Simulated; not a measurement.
# TlBi2: elastic constants

The task, for TlBi2: tighten the relaxation for response calculations and get the elastic tensor.

Computed with an electronic-structure code (DFT r2SCAN, scalar-relativistic, plane waves, PAW, unless a step's input says otherwise).

1 further run of the same task is left out (set aside as unsound or not needed).

**Measured values to compare with.**

Bismuth forms honeycomb layers with thallium between them, and the Bi–Bi distances within and between layers are nearly equal, which the source takes as a sign of three-dimensional character [1]. Rietveld refinement of powder X-ray data gives $a = 5.68 \pm 0.02$ Å and $c = 3.37 \pm 0.01$ Å [1].

The polycrystals were made with excess Tl to offset losses, annealed at 210 °C and quenched [1]. They are metallic, with a resistivity of about 103.7 $\mu\Omega$ cm at 300 K, of which about 40 $\mu\Omega$ cm is residual [1]. Bulk superconductivity sets in at 6.2 K [1].

With superconductivity suppressed at 2 T, the specific heat below 4 K gives a Sommerfeld coefficient of 8.63 mJ/(mol K$^2$) and a Debye temperature of 104 K, against 83 K from resistivity [1]. The electron–phonon coupling, $\lambda = 1.38$, is derived from the transition temperature and specific-heat jump, with $\mu^* = 0.121$ adopted from earlier work [1]. Taken at face value, it puts the measured Sommerfeld coefficient at about 2.4 times the bare band value.

Sources

[1] "Superconductivity in TlBi$_2$ with a large Kadowaki-Woods ratio" (2022, arXiv:2204.04863)

The values used for the comparison:

From “Superconductivity in TlBi2 with a large Kadowaki-Woods ratio”, 2022, arxiv:2204.04863, for a ceramic of TlBi2: debye temperature 104 K; lattice constant a 5.68 ± 0.02 Å; lattice constant c 3.37 ± 0.01 Å.

The runs below are set against these values where they give the same quantity.

## 1. Starting point

It takes space group P6/mmm (No. 191, hexagonal). Conventional cell: a = 5.741 Å, b = 5.741 Å, c = 3.363 Å, α = 90.00°, β = 90.00°, γ = 120.00°. Around Tl (site symmetry 6/mmm) lie 2 Tl at 3.36 Å and 12 Bi at 3.72 Å. Around Bi (site symmetry -6m2) lie 5 Bi at 3.31 to 3.36 Å and 6 Tl at 3.72 Å.

Coordinates:

```
Tl Bi
1.0
     5.74119    0.00000    0.00000
    -2.87060    4.97202    0.00000
     0.00000    0.00000    3.36293
Tl Bi
1 2
Direct
  0.00000 0.00000 0.00000
  0.66667 0.33333 0.50000
  0.33333 0.66667 0.50000
```

It goes back to an entry of the Materials Project.

This cell was relaxed beforehand with the same method: volume 32.00 Å³/atom, gap on the mesh none (metal).

## 2. Relaxing to 0.001 eV/Å, with the smearing for a metal

Response runs need a geometry at rest under their own mesh and occupations; hence this stricter relaxation.

Contents of input.yaml:

```yaml
crystal:
  lattice:
    - [5.7411916259, 0.0, 0.0]
    - [-2.870595813, 4.972017796, 0.0]
    - [0.0, 0.0, 3.3629315656]
  atoms:
    - { symbol: Tl, position: [0.0, 0.0, 0.0] }
    - { symbol: Bi, position: [0.6666666667, 0.3333333333, 0.5] }
    - { symbol: Bi, position: [0.3333333333, 0.6666666667, 0.5] }
basis:
  ecutwfc: 500
kpoints:
  mp_grid: { grid: [9, 9, 12] }
hamiltonian:
  xc: r2scan
scf:
  occupations: { method: fermi_dirac, width: 0.15 }
output:
  forces: true
  stress: true
  eigenvalues: true
relax:
  adjacent_minimum: "off"
  f_tol: 0.001
  max_steps: 60
  cell: { stress_tol: 0.01 }
```

Started as:

```
$ dft run input.yaml --threads 2 --pin off --max-ram 5120MiB --backend cpu --events-out ev --progress --plain --runs-dir out
```

The program printed:

```text
Warning: RAYON_NUM_THREADS=2 ignored (pool sized by the plan → 2); use --threads N
band count auto-derived: 27 (N_el = 43.0; filled up to band 22; 26 by the electrons, moments and atoms)
Engine: dft, aarch64-unknown-linux-gnu
Pseudopotentials: kind: paw
Pseudopotential: Tl, paw, valence charge 13, recommended cutoff 500 eV (meta_gga), Tl.paw
Pseudopotential: Bi, paw, valence charge 15, recommended cutoff 500 eV (meta_gga), Bi.paw
Functional definition: r2SCAN
  parameter k0 = 0.174
  parameter k1 = 0.065
  parameter a1 = 4.9479
  exchange = r2scan_x(k0 = k0, k1 = k1, a1 = a1)
  correlation = r2scan_c
Crystal: 3 atoms, lattice volume = 95.996 Å³
Basis set: ecut = 500 eV, 2413 PW (Γ), exchange–correlation on 180×180×100 points (64 copies of the dense FFT grid, shifted against one another)
Bands: 27, of which v1, the nominal top of the filled ones, is band 22 counted from 1 (21 counted from 0)
Symmetry: 24 space group operations
Space group: P6/mmm (ITA 191), of the structure as read, at distance tolerance 4.6e-5 Å
k-points: 84 of 972
Non-local potential: Tl, projectors of the file, l = 0: 2, l = 1: 2, l = 2: 2, l = 3: 1
Non-local potential: Bi, projectors of the file, l = 0: 2, l = 1: 2, l = 2: 2, l = 3: 2
PAW form: soft (Blöchl's): semilocal exchange-correlation on the pseudo side does not see the compensation charge
PAW frozen core: Tl, regenerated for the run's functional (the file was generated under x = pbe(κ = 0.804, μ = 0.2195149727645171), c = pbe(β = 0.06672455060314922))
PAW frozen core: Bi, regenerated for the run's functional (the file was generated under x = pbe(κ = 0.804, μ = 0.2195149727645171), c = pbe(β = 0.06672455060314922))
PAW one-centre angular grid: Tl, 590 points (default); XC on 160 Gauss nodes
PAW one-centre angular grid: Bi, 590 points (default); XC on 160 Gauss nodes
Initial density: superposition of atomic densities (neutral atoms: chi_scale 0, normalization atom), corrected by the library's trained network
Initial wavefunctions: pseudopotential atomic-orbital guess
Functional: x = r2scan, c = r2scan; τ floored in thin density (d = 2e-4 eV/Å³)
SCF iter   1: F=—  HF=-36280.685894 eV  |F-HF|=—  |Δ(HF+E_count)|=         —  Δρ=5.29e-3  dr2=2.76e-2  dr2_τ=4.46e-3  ethr=1.77e-3  ⟨swp⟩=6.5  Hψ=10061  notcnv=0
preconditioner: auto → Kerker (q_TF=auto, 2.386 Å⁻¹)  [metal: Δε(μ)=0.033 eV  Ē_g=18.666 eV  σ=0.150 eV  W_gap=0.05  n_scr=26 (ndim 8)  ℏωp=24.9 eV  f_vac=0.000  D(μ)=1.41/eV (n_scr^D=6)]
SCF iter   2: F=—  HF=-36280.690658 eV  |F-HF|=—  |Δ(HF+E_count)|=   4.76e-3  Δρ=2.52e-3  dr2=9.03e-3  dr2_τ=3.35e-4  ethr=6.42e-5  ⟨swp⟩=2.0  Hψ=3800  notcnv=0
SCF iter   3: F=—  HF=-36280.690763 eV  |F-HF|=—  |Δ(HF+E_count)|=   1.05e-4  Δρ=7.73e-4  dr2=1.60e-3  dr2_τ=1.59e-5  ethr=2.10e-5  ⟨swp⟩=2.0  Hψ=3110  notcnv=0
SCF iter   4: F=—  HF=-36280.690828 eV  |F-HF|=—  |Δ(HF+E_count)|=   6.47e-5  Δρ=1.76e-4  dr2=5.68e-5  dr2_τ=7.57e-7  ethr=3.72e-6  ⟨swp⟩=2.7  Hψ=3667  notcnv=0
SCF iter   5: F=—  HF=-36280.690823 eV  |F-HF|=—  |Δ(HF+E_count)|=   4.76e-6  Δρ=5.23e-5  dr2=1.95e-6  dr2_τ=1.82e-7  ethr=1.32e-7  ⟨swp⟩=2.0  Hψ=3228  notcnv=0
SCF iter   6: F=—  HF=-36280.690824 eV  |F-HF|=—  |Δ(HF+E_count)|=   7.01e-7  Δρ=1.15e-5  dr2=1.89e-7  dr2_τ=6.47e-9  ethr=4.53e-9  ⟨swp⟩=2.0  Hψ=3264  notcnv=0
SCF iter   7: F=-36280.690824 eV  HF=-36280.690824 eV  |F-HF|=7.83e-9  |Δ(HF+E_count)|=   1.32e-7  Δρ=2.91e-6  dr2=1.08e-8  dr2_τ=4.26e-10  ethr=2.33e-10  ⟨swp⟩=7.0  Hψ=10744  notcnv=0
SCF 1 converged in 7 iterations: F = -36280.690824 eV  dr2 = 1.08e-8
relax step   1: F+E_penalty+E_count = -36280.69082404 eV  Δ(F+E_penalty+E_count) = +0.000e0 eV  max|allowed force component| = 2.714e-16 eV/Å  Δτ_max = 0.0000 Å  P = +0.100 GPa  Ω = 95.996 Å³  (7 SCF iters, dr2 threshold 1.00e-7 eV, accepted)
Crystal: 3 atoms, lattice volume = 96.250 Å³
Initial density: handed on by an earlier stage of this run
Initial wavefunctions: those handed on with the density
iter 1 solved again at ethr=5.95e-8 eV; its pass at ethr=3.10e-3 eV (dr2=2.56e-5 eV) is discarded
SCF iter   1: F=—  HF=-36280.690474 eV  |F-HF|=—  |Δ(HF+E_count)|=         —  Δρ=7.51e-5  dr2=2.30e-5  dr2_τ=1.49e-4  ethr=5.95e-8  ⟨swp⟩=3.0  Hψ=13114  notcnv=0
preconditioner: auto → Kerker (q_TF=auto, 2.385 Å⁻¹)  [metal: Δε(μ)=0.073 eV  Ē_g=18.564 eV  σ=0.150 eV  W_gap=0.12  n_scr=26 (ndim 8)  ℏωp=24.8 eV  f_vac=0.000  D(μ)=1.42/eV (n_scr^D=6)]
SCF iter   2: F=—  HF=-36280.690875 eV  |F-HF|=—  |Δ(HF+E_count)|=   4.01e-4  Δρ=3.65e-5  dr2=4.69e-6  dr2_τ=6.05e-8  ethr=5.34e-8  ⟨swp⟩=2.2  Hψ=4052  notcnv=0
SCF iter   3: F=—  HF=-36280.690876 eV  |F-HF|=—  |Δ(HF+E_count)|=   3.92e-7  Δρ=2.05e-5  dr2=1.76e-6  dr2_τ=2.28e-8  ethr=1.09e-8  ⟨swp⟩=2.0  Hψ=2479  notcnv=0
SCF iter   4: F=—  HF=-36280.690875 eV  |F-HF|=—  |Δ(HF+E_count)|=   2.74e-7  Δρ=1.01e-5  dr2=1.81e-7  dr2_τ=1.20e-9  ethr=4.09e-9  ⟨swp⟩=2.0  Hψ=2640  notcnv=0
SCF iter   5: F=-36280.690875 eV  HF=-36280.690875 eV  |F-HF|=1.48e-8  |Δ(HF+E_count)|=   5.91e-9  Δρ=4.08e-6  dr2=3.49e-8  dr2_τ=3.17e-10  ethr=1.20e-10  ⟨swp⟩=5.9  Hψ=9191  notcnv=0
SCF 2 converged in 5 iterations: F = -36280.690875 eV  dr2 = 3.49e-8
relax step   2: F+E_penalty+E_count = -36280.69087533 eV  Δ(F+E_penalty+E_count) = -5.129e-5 eV  max|allowed force component| = 1.542e-16 eV/Å  Δτ_max = 0.0000 Å  P = -0.014 GPa  Ω = 96.250 Å³  energy of the carried Pulay correction = -3.221e-5 eV  (5 SCF iters, dr2 threshold 5.16e-8 eV, accepted)
Crystal: 3 atoms, lattice volume = 96.224 Å³
iter 1 solved again at ethr=4.97e-10 eV; its pass at ethr=3.10e-3 eV (dr2=2.14e-7 eV) is discarded
SCF iter   1: F=—  HF=-36280.690875 eV  |F-HF|=—  |Δ(HF+E_count)|=         —  Δρ=7.62e-6  dr2=1.02e-7  dr2_τ=2.78e-6  ethr=4.97e-10  ⟨swp⟩=3.0  Hψ=13387  notcnv=0
preconditioner: auto → Kerker (q_TF=auto, 2.386 Å⁻¹)  [metal: Δε(μ)=0.074 eV  Ē_g=18.565 eV  σ=0.150 eV  W_gap=0.12  n_scr=26 (ndim 8)  ℏωp=24.8 eV  f_vac=0.000  D(μ)=1.41/eV (n_scr^D=6)]
SCF iter   2: F=—  HF=-36280.690882 eV  |F-HF|=—  |Δ(HF+E_count)|=   7.04e-6  Δρ=4.77e-6  dr2=4.47e-8  dr2_τ=3.89e-10  ethr=2.37e-10  ⟨swp⟩=2.3  Hψ=4206  notcnv=0
SCF iter   3: F=—  HF=-36280.690882 eV  |F-HF|=—  |Δ(HF+E_count)|=   1.75e-9  Δρ=2.88e-6  dr2=2.05e-8  dr2_τ=1.65e-10  ethr=1.04e-10  ⟨swp⟩=1.0  Hψ=2268  notcnv=0
SCF iter   4: F=—  HF=-36280.690882 eV  |F-HF|=—  |Δ(HF+E_count)|=  7.28e-11  Δρ=7.51e-7  dr2=1.32e-9  dr2_τ=4.90e-11  ethr=4.76e-11  ⟨swp⟩=2.1  Hψ=2782  notcnv=0
SCF iter   5: F=-36280.690882 eV  HF=-36280.690882 eV  |F-HF|=2.91e-11  |Δ(HF+E_count)|=  2.04e-10  Δρ=3.10e-7  dr2=1.02e-10  dr2_τ=3.33e-12  ethr=3.04e-12  ⟨swp⟩=4.3  Hψ=7361  notcnv=0
SCF 3 converged in 5 iterations: F = -36280.690882 eV  dr2 = 1.02e-10
relax step   3: F+E_penalty+E_count = -36280.69088214 eV  Δ(F+E_penalty+E_count) = -6.810e-6 eV  max|allowed force component| = 2.591e-16 eV/Å  Δτ_max = 0.0000 Å  P = -0.002 GPa  Ω = 96.224 Å³  energy of the carried Pulay correction = -2.884e-5 eV  (5 SCF iters, dr2 threshold 1.31e-9 eV, accepted)
Initial wavefunctions: pseudopotential atomic-orbital guess (no wavefunctions were taken with the density)
iter 1 solved again at ethr=3.52e-8 eV; its pass at ethr=3.10e-3 eV (dr2=1.51e-5 eV) is discarded
SCF iter   1: F=—  HF=-36280.690652 eV  |F-HF|=—  |Δ(HF+E_count)|=         —  Δρ=1.27e-4  dr2=2.72e-7  dr2_τ=6.21e-9  ethr=3.52e-8  ⟨swp⟩=4.0  Hψ=17552  notcnv=0
SCF iter   2: F=—  HF=-36280.690841 eV  |F-HF|=—  |Δ(HF+E_count)|=   1.89e-4  Δρ=6.39e-5  dr2=6.83e-8  dr2_τ=9.27e-7  ethr=6.32e-10  ⟨swp⟩=2.0  Hψ=3354  notcnv=0
SCF iter   3: F=—  HF=-36280.690909 eV  |F-HF|=—  |Δ(HF+E_count)|=   6.88e-5  Δρ=1.16e-6  dr2=3.11e-10  dr2_τ=1.59e-10  ethr=1.59e-10  ⟨swp⟩=2.3  Hψ=4046  notcnv=0
SCF iter   4: F=—  HF=-36280.690909 eV  |F-HF|=—  |Δ(HF+E_count)|=   1.55e-8  Δρ=2.71e-7  dr2=6.08e-11  dr2_τ=1.78e-12  ethr=1.00e-12  ⟨swp⟩=2.0  Hψ=4096  notcnv=0
SCF iter   5: F=—  HF=-36280.690909 eV  |F-HF|=—  |Δ(HF+E_count)|=  2.76e-10  Δρ=6.87e-8  dr2=5.35e-12  dr2_τ=2.12e-13  ethr=1.00e-12  ⟨swp⟩=2.0  Hψ=2974  notcnv=0
SCF iter   6: F=-36280.690909 eV  HF=-36280.690909 eV  |F-HF|=7.28e-12  |Δ(HF+E_count)|=  3.64e-11  Δρ=2.53e-8  dr2=7.13e-13  dr2_τ=1.49e-14  ethr=1.00e-12  ⟨swp⟩=6.6  Hψ=11006  notcnv=0
SCF 4 converged in 6 iterations: F = -36280.690909 eV  dr2 = 7.13e-13
relax step   4: F+E_penalty+E_count = -36280.69090941 eV  Δ(F+E_penalty+E_count) = -2.727e-5 eV  max|allowed force component| = 2.837e-16 eV/Å  Δτ_max = 0.0000 Å  P = -0.002 GPa  Ω = 96.224 Å³  stress off target by 5.24e-3 GPa  SCF on the basis re-selected at this cell (its energy is not comparable with the rows above)  (6 SCF iters)
basis re-selected at this cell: Δ(F+E_penalty+E_count) = -2.727e-5 eV, ΔP = +0.000 GPa vs the last step (what re-selecting the basis moved, of the pressure what is left beyond the Pulay correction that the steps carried, after the strain that the cell walked since its last selection, with what the two solves' SCF thresholds leave and, on support functions, any second-order correction that the steps lacked; it is no measure of the basis error at this ecutwfc). This SCF's stress stands 5.24e-3 GPa from its target on what of the cell is left free (relax.cell.stress_tol is 1.00e-2 GPa) and its largest allowed force component is 2.84e-16 eV/Å (relax.f_tol is 1.00e-3 eV/Å): within both
SCF converged after 6 iterations
Free energy (F): -36280.690909 eV
Harris-Foulkes:  -36280.690909 eV  (|F-HF|=7.28e-12)
Internal energy: -36280.585677 eV  (E = F + TS)
E sigma→0 (E₀):  -36280.638293 eV
Entropy (-TS):   -0.105232 eV (-35.077 meV/atom)
Fermi energy:    10.460948 eV
--- Per-component energies (eV) ---
  E_band       = -217.486221
  E_kinetic    = 935.617754
  E_local      = -3825.954613  (includes V_loc(G=0)·N_el)
  E_nonlocal   = 1439.300910
  E_hartree    = 1269.241812
  E_xc         = -500.020417
  E_vxc        = -469.262442  (∫ρ·V_xc dr)
  E_paw        = -31568.084930  (= ΣΔE_a)
  E_vpaw       = -869.486881  (= ΣTr[D̂ρ^β])
  E_aug_tail   = -0.000526  (compensation charges beyond the density's cutoff)
  E_vtau       = 33.815973  (kinetic-family band-sum trace: ∫τ·v_τ [+ j·A + Jᵃ·Aᵃ] dr)
  E_ewald      = -4033.476521
  E_core_change = 2.790855  (= ΣΔE_core)
  E_smearing   = -0.105232  (= −TS)
  E_closure    = 0.000000  (closes the sum)
  Σ components = -36280.690909   (vs F -36280.690909, Δ=0.00e0)
--- Forces (eV/Å), atoms counted from 1 ---
  atom   1  Tl     0.00000000     0.00000000     0.00000000
  atom   2  Bi    -0.00000000     0.00000000    -0.00000000
  atom   3  Bi     0.00000000    -0.00000000     0.00000000
  max |Σ_I F_I| component: 1.11e-16 eV/Å
--- Stress (GPa, compression-positive) ---
       -0.005240      -0.000000      -0.000000
       -0.000000      -0.005240      -0.000000
       -0.000000      -0.000000       0.004666
  P = ⅓ Tr σ = -0.0019 GPa (-0.019 kbar)
--- Band table (eV; the first three rows and the last of 84) ---
  k-point 0: bands = ["-13.3594", "-13.2587", "-13.2535", "-13.2535", "-13.1792", "-13.1792", "-13.1683", "-13.1683", "-13.1279", "-13.1279", "-2.8907", "-1.9701", "-1.6599", "-1.6599", "-1.5117", "-1.5117", "0.1511", "4.1213", "7.1221", "7.1221", "8.5882", "8.5882", "12.9918", "16.1784", "17.0719", "17.0719", "17.6487"]
  k-point 1: bands = ["-13.3449", "-13.2530", "-13.2530", "-13.2430", "-13.1845", "-13.1845", "-13.1678", "-13.1678", "-13.1324", "-13.1324", "-2.8073", "-1.9281", "-1.6563", "-1.6563", "-1.5296", "-1.5296", "0.2302", "4.1818", "7.1999", "7.1999", "8.7042", "8.7042", "12.0538", "15.2328", "17.0313", "17.0313", "18.4240"]
  k-point 2: bands = ["-13.3051", "-13.2517", "-13.2517", "-13.1998", "-13.1988", "-13.1988", "-13.1667", "-13.1667", "-13.1445", "-13.1445", "-2.5633", "-1.8126", "-1.6464", "-1.6464", "-1.5780", "-1.5780", "0.4624", "4.3516", "7.4244", "7.4244", "9.0470", "9.0470", "10.3815", "13.4066", "16.4537", "16.7578", "16.7578"]
  k-point 83: bands = ["-13.3083", "-13.2654", "-13.2300", "-13.2300", "-13.2263", "-13.2263", "-13.1871", "-13.0955", "-13.0542", "-13.0542", "-1.8318", "-1.8318", "-1.6097", "-1.6097", "-1.3739", "0.2475", "0.2475", "5.5148", "6.6204", "6.6204", "6.7230", "11.0176", "11.0176", "11.7356", "13.8421", "13.8421", "15.2219"]
--- Relaxed structure (3 steps of the walk, 3 accepted, 1 SCFs on fresh bases) ---
  F+E_penalty+E_count = -36280.69090941 eV   max|allowed force component| = 2.837e-16 eV/Å   (the final SCF, on the basis selected at the relaxed cell)
  cell:  # Å, volume = 96.2241 Å³
    - [5.743483415852894, 2.8879005149530873e-11, 0.0]
    - [-2.8717417079514567, 4.97400254432879, 0.0]
    - [0.0, 0.0, 3.3682360650877614]
  atoms:
    - { symbol: Tl, position: [-1.2803674792854595e-34, -6.03895320675207e-35, 0.0] }
    - { symbol: Bi, position: [0.6666666666666666, 0.33333333333333326, 0.5] }
    - { symbol: Bi, position: [0.3333333333333332, 0.6666666666666665, 0.5] }
```

Run time: 60 s. Hardware: 2 threads of Arm Neoverse V1, shared host; peak memory 0.74 GiB.

Relaxation path:

| step | energy from step 1 (eV/cell) | largest force component (eV/Å) | pressure (GPa) | volume (Å³) |
| --- | --- | --- | --- | --- |
| 1 | 0.0000 | 0.0000 | 0.10 | 96.00 |
| 2 | -0.0001 | 0.0000 | -0.01 | 96.25 |
| 3 | -0.0001 | 0.0000 | 0.00 | 96.22 |
| 4 | -0.0001 | 0.0000 | 0.00 | 96.22 |

Step 1 is the start. Step 4 repeats the geometry before it on a plane-wave basis chosen anew for that cell, so its energy need not be comparable with the rows above.

|  | before | after | change |
| --- | --- | --- | --- |
| a (Å) | 5.741 | 5.743 | 0.0 % |
| b (Å) | 5.741 | 5.743 | 0.0 % |
| c (Å) | 3.363 | 3.368 | +0.2 % |
| volume (Å³/atom) | 32.00 | 32.07 | +0.2 % |
| shortest distance (Å) | 3.315 | 3.316 | 0.0 % |
| space group (0.01 Å) | P6/mmm | P6/mmm | same |

The run keeps the 24 symmetry operations of the start, so it could not have lowered the symmetry.

(Continued in part 2 of 2.)
